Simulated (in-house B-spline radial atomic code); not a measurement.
# Si³⁺: ionisation energy by several methods

Wanted: one ionisation energy, Si³⁺ to configuration [He] 2s2 2p6, up the ladder of functionals.

Program: in-house B-spline radial atomic code version 1. Level of theory: non-relativistic, several functionals, spin-polarised, exact exchange averaged over the configuration; spherical all-electron atom at the radial basis limit. These are calculated values, not measurements, unless marked.

**What was measured.**

From NIST Atomic Spectra Database: ionisation energy of Si³⁺ 45.1418 eV.

The results are compared with them further down.

**1. Starting point**

* element: silicon (Z = 14)
* charge: +3
* electrons: 11
* configuration: [Ne] 3s1
* nucleus: point

The outer shells:

[Ne] 3s1
```
[Ne] core
3s [↑ ]
```

Where spins are not typed, each open shell is filled with up spins first.

**2. B97-1, a global hybrid**

Settings, as recorded:

```ini
Z = 14
electrons = 11.0
configuration = [Ne] 3s1
hamiltonian = nr
method = b97_1
spin_polarised = True
exact_exchange = averaged over the configuration
```

The run is started by

```
> python run_scf.py task.json out
```

The settings of every run stand in task.json; they run in order.

Main fields of the result record, rounded:

```text
{
  "status": "converged",
  "scf [iteration, energy, orbital gradient]": [
    [1, -284.698653583, 0.374],
    [2, -286.740066751, 0.189],
    [3, -287.180075093, 0.0564],
    [4, -287.220949063, 0.0165],
    [5, -287.223827814, 0.00711],
    [6, -287.224559462, 0.000505],
    [7, -287.224559708, 4.81e-05],
    [8, -287.224559711, 1.05e-06],
    [9, -287.224559711, 5.11e-08]
  ],
  "energy [hartree]": {"total": -287.224559711, "kinetic": 286.828492167, "nuclear": -669.934165719, "coulomb": 115.781820505, "exact_exchange": -4.09362121003, "xc": -15.8070854535},
  "orbitals [hartree, bohr; first row names the columns]": [
    ["name", "occ", "eps", "<r>", "<r^2>", "<1/r>", "r_max", "density_at_nucleus", "spin_orbit_zeta"],
    ["1s up", 1.0, -67.560123, 0.11158, 0.016752, 13.575, 0.072981, 822.22, "-"],
    ["1s down", 1.0, -67.550561, 0.11159, 0.016753, 13.574, 0.072987, 822.08, "-"],
    ["2s up", 1.0, -6.6756887, 0.56578, 0.38173, 2.5827, 0.45499, 58.279, "-"],
    ["2s down", 1.0, -6.6617245, 0.56644, 0.38257, 2.5791, 0.45544, 58.098, "-"],
    ["2p up", 3.0, -5.0216428, 0.53385, 0.35827, 2.4682, 0.38806, "-", 0.015529],
    ["2p down", 3.0, -5.0123192, 0.53363, 0.35754, 2.468, 0.38821, "-", 0.015524],
    ["3s up", 1.0, -1.5100536, 1.8525, 3.9061, 0.7337, 1.644, 6.4348, "-"]
  ],
  "sum_r [bohr^k]": {"-1": 47.85244, "1": 6.410324, "2": 6.851346},
  "density_at_nucleus [bohr^-3]": 1767.108,
  "spin_density_at_nucleus [bohr^-3]": 6.753999,
  "mass_velocity [hartree]": -2.667427,
  "darwin [hartree]": 2.069386,
  "radius_at_0.001 [bohr]": 3.03,
  "radius_enclosing_fraction [bohr]": {"0.5": 0.4581, "0.9": 1.163, "0.99": 2.683},
  "slater [hartree]": {
    "F0(2p up,2p up)": 1.7226,
    "F2(2p up,2p up)": 0.79171,
    "F0(2p up,2p down)": 1.7226,
    "F2(2p up,2p down)": 0.79177,
    "F0(2p up,3s up)": 0.63862,
    "G1(2p up,3s up)": 0.049269,
    "F0(2p down,2p down)": 1.7227,
    "F2(2p down,2p down)": 0.79183,
    "F0(2p down,3s up)": 0.63864,
    "F0(3s up,3s up)": 0.48571
  },
  "ionisation_energy [hartree]": 1.65669453
}
```

Wall time 0.11 s (1 thread, shared host).

The run also solves the next ion with the same method; the record keeps the difference, ionisation_energy. radius_at_0.001 is where the density falls to 0.001 electrons per bohr³.

Radial density 4πr²n(r) and radial functions P(r) = rR(r):

| r (bohr) | 4πr²n | 2p down | 3s up |
| --- | --- | --- | --- |
| 0.00716 | 0.9314 | 0.0042 | 0.0582 |
| 0.0103 | 1.765 | 0.0086 | 0.0800 |
| 0.0147 | 3.179 | 0.0169 | 0.1071 |
| 0.0210 | 5.442 | 0.0330 | 0.1393 |
| 0.0300 | 8.645 | 0.0634 | 0.1734 |
| 0.0430 | 12.39 | 0.1192 | 0.2019 |
| 0.0615 | 15.28 | 0.2158 | 0.2094 |
| 0.0880 | 15.46 | 0.3722 | 0.1741 |
| 0.126 | 12.54 | 0.6011 | 0.0733 |
| 0.180 | 9.759 | 0.8861 | -0.0956 |
| 0.258 | 10.97 | 1.1657 | -0.2908 |
| 0.369 | 14.03 | 1.3127 | -0.3994 |
| 0.528 | 12.52 | 1.2137 | -0.2903 |
| 0.755 | 6.399 | 0.8715 | 0.0758 |
| 1.08 | 1.906 | 0.4488 | 0.5451 |
| 1.55 | 0.8259 | 0.1455 | 0.8182 |
| 2.21 | 0.4576 | 0.0235 | 0.6733 |
| 3.17 | 0.08706 | 0.0014 | 0.2950 |
| 4.53 | 0.003721 | 0.0000 | 0.0610 |
| 6.48 | 1.796e-05 | 0.0000 | 0.0042 |

Clear maxima of the radial density (full grid of the record): 0.074, 0.44 bohr.

X-ray form factor of the spherical density:

| sinθ/λ (1/Å) | f (electrons) |
| --- | --- |
| 0 | 11.000 |
| 0.1 | 10.534 |
| 0.2 | 9.476 |
| 0.3 | 8.325 |
| 0.4 | 7.242 |
| 0.6 | 5.274 |
| 0.8 | 3.719 |
| 1 | 2.687 |
| 1.4 | 1.715 |
| 1.8 | 1.365 |
| 2.5 | 1.050 |
| 4 | 0.550 |
| 6 | 0.218 |

**3. BHandHLYP, a global hybrid**

Settings: those of step 2 with these lines changed.

```diff
@@ -4,3 +4,3 @@
 hamiltonian = nr
-method = b97_1
+method = bhandhlyp
 spin_polarised = True
```

Main fields:

```text
{
  "status": "converged",
  "iterations": 9,
  "energy [hartree]": {"total": -287.271369277, "kinetic": 286.907654659, "nuclear": -670.060525397, "coulomb": 115.83652433, "exact_exchange": -9.75125628941, "xc": -10.2037665787},
  "orbitals [hartree, bohr; first row names the columns]": [
    ["name", "occ", "eps", "<r>"],
    ["1s up", 1.0, -68.566713, 0.11152],
    ["1s down", 1.0, -68.552913, 0.11154],
    ["2s up", 1.0, -6.9874478, 0.5641],
    ["2s down", 1.0, -6.9637563, 0.56551],
    ["2p up", 3.0, -5.2464746, 0.53371],
    ["2p down", 3.0, -5.2347198, 0.53363],
    ["3s up", 1.0, -1.5707307, 1.8464]
  ],
  "sum_r [bohr^k]": {"-1": 47.86147, "1": 6.401041, "2": 6.815863},
  "ionisation_energy [hartree]": 1.67520282
}
```

It took 0.11 s on 1 thread, shared host.

**4. ωB97X, a range-separated hybrid**

Settings: those of step 3 with these lines changed.

```diff
@@ -4,3 +4,3 @@
 hamiltonian = nr
-method = bhandhlyp
+method = wb97x
 spin_polarised = True
```

Main fields:

```text
{
  "status": "converged",
  "iterations": 10,
  "energy [hartree]": {"total": -287.255924226, "kinetic": 286.957021648, "nuclear": -670.099176097, "coulomb": 115.824834502, "exact_exchange": -4.60431995354, "xc": -15.3342843257},
  "orbitals [hartree, bohr; first row names the columns]": [
    ["name", "occ", "eps", "<r>"],
    ["1s up", 1.0, -67.540102, 0.11156],
    ["1s down", 1.0, -67.531988, 0.11156],
    ["2s up", 1.0, -6.7564419, 0.56615],
    ["2s down", 1.0, -6.748084, 0.56598],
    ["2p up", 3.0, -5.1125053, 0.53437],
    ["2p down", 3.0, -5.1057035, 0.53251],
    ["3s up", 1.0, -1.6087772, 1.8482]
  ],
  "sum_r [bohr^k]": {"-1": 47.86423, "1": 6.404069, "2": 6.830093},
  "ionisation_energy [hartree]": 1.6314185
}
```

Run time: 0.18 s. Hardware: 1 thread, shared host.

**5. TPSSh, a global hybrid**

Settings: those of step 4 with these lines changed.

```diff
@@ -4,3 +4,3 @@
 hamiltonian = nr
-method = wb97x
+method = tpssh
 spin_polarised = True
```

Main fields:

```text
{
  "status": "converged",
  "iterations": 8,
  "energy [hartree]": {"total": -287.266085063, "kinetic": 286.900854727, "nuclear": -670.00092822, "coulomb": 115.777404266, "exact_exchange": -1.949473451, "xc": -17.9939423849},
  "orbitals [hartree, bohr; first row names the columns]": [
    ["name", "occ", "eps", "<r>"],
    ["1s up", 1.0, -67.413584, 0.1115],
    ["1s down", 1.0, -67.405501, 0.11151],
    ["2s up", 1.0, -6.6018921, 0.56595],
    ["2s down", 1.0, -6.5876326, 0.56573],
    ["2p up", 3.0, -4.9501373, 0.53462],
    ["2p down", 3.0, -4.9387087, 0.53365],
    ["3s up", 1.0, -1.4977068, 1.8493]
  ],
  "sum_r [bohr^k]": {"-1": 47.85721, "1": 6.408799, "2": 6.83918},
  "ionisation_energy [hartree]": 1.65998724
}
```

Wall time 0.14 s (1 thread, shared host).

Meta-GGA runs start from a PBE run whose iterations are not counted.

**6. HSE06, a range-separated hybrid**

Settings: those of step 5 with these lines changed.

```diff
@@ -4,3 +4,3 @@
 hamiltonian = nr
-method = tpssh
+method = hse06
 spin_polarised = True
```

Main fields:

```text
{
  "status": "converged",
  "iterations": 9,
  "energy [hartree]": {"total": -287.147771531, "kinetic": 286.783645989, "nuclear": -669.876282333, "coulomb": 115.765733242, "exact_exchange": -4.70258809134, "xc": -15.1182803371},
  "orbitals [hartree, bohr; first row names the columns]": [
    ["name", "occ", "eps", "<r>"],
    ["1s up", 1.0, -67.675063, 0.11157],
    ["1s down", 1.0, -67.665602, 0.11158],
    ["2s up", 1.0, -6.7018822, 0.56612],
    ["2s down", 1.0, -6.6832921, 0.56614],
    ["2p up", 3.0, -5.0346858, 0.53479],
    ["2p down", 3.0, -5.022089, 0.53356],
    ["3s up", 1.0, -1.5123757, 1.8458]
  ],
  "sum_r [bohr^k]": {"-1": 47.84831, "1": 6.406248, "2": 6.828818},
  "ionisation_energy [hartree]": 1.66941681
}
```

Run time: 0.16 s. Hardware: 1 thread, shared host.

**7. All methods side by side**

| method | rung | total energy (hartree) | ΔSCF (eV) | −ε highest (eV) | ΔSCF less tabulated (eV) |
| --- | --- | --- | --- | --- | --- |
| B97-1 | global hybrid | -287.2246 | 45.081 | 41.091 (3s up) | -0.061 |
| BHandHLYP | global hybrid | -287.2714 | 45.585 | 42.742 (3s up) | +0.443 |
| TPSSh | global hybrid | -287.2661 | 45.171 | 40.755 (3s up) | +0.029 |
| ωB97X | range-separated hybrid | -287.2559 | 44.393 | 43.777 (3s up) | -0.749 |
| HSE06 | range-separated hybrid | -287.1478 | 45.427 | 41.154 (3s up) | +0.285 |

What this shows: The tabulated ionisation energy is 45.1418 ± 7e-05 eV (measured; NIST Atomic Spectra Database). TPSSh comes nearest (+0.029 eV) and ωB97X is farthest (-0.749 eV, 1.7 %). These runs lack relativity altogether, which can outweigh the gaps between the methods, so the nearest may be so by luck.

Cost against accuracy (CPU time on one thread of a shared host; * marks runs that also wrote radial tables):

| method | CPU time | miss (eV) |
| --- | --- | --- |
| B97-1* | 0.11 s | -0.061 |
| BHandHLYP* | 0.11 s | +0.443 |
| TPSSh | 0.14 s | +0.029 |
| HSE06 | 0.16 s | +0.285 |
| ωB97X | 0.18 s | -0.749 |
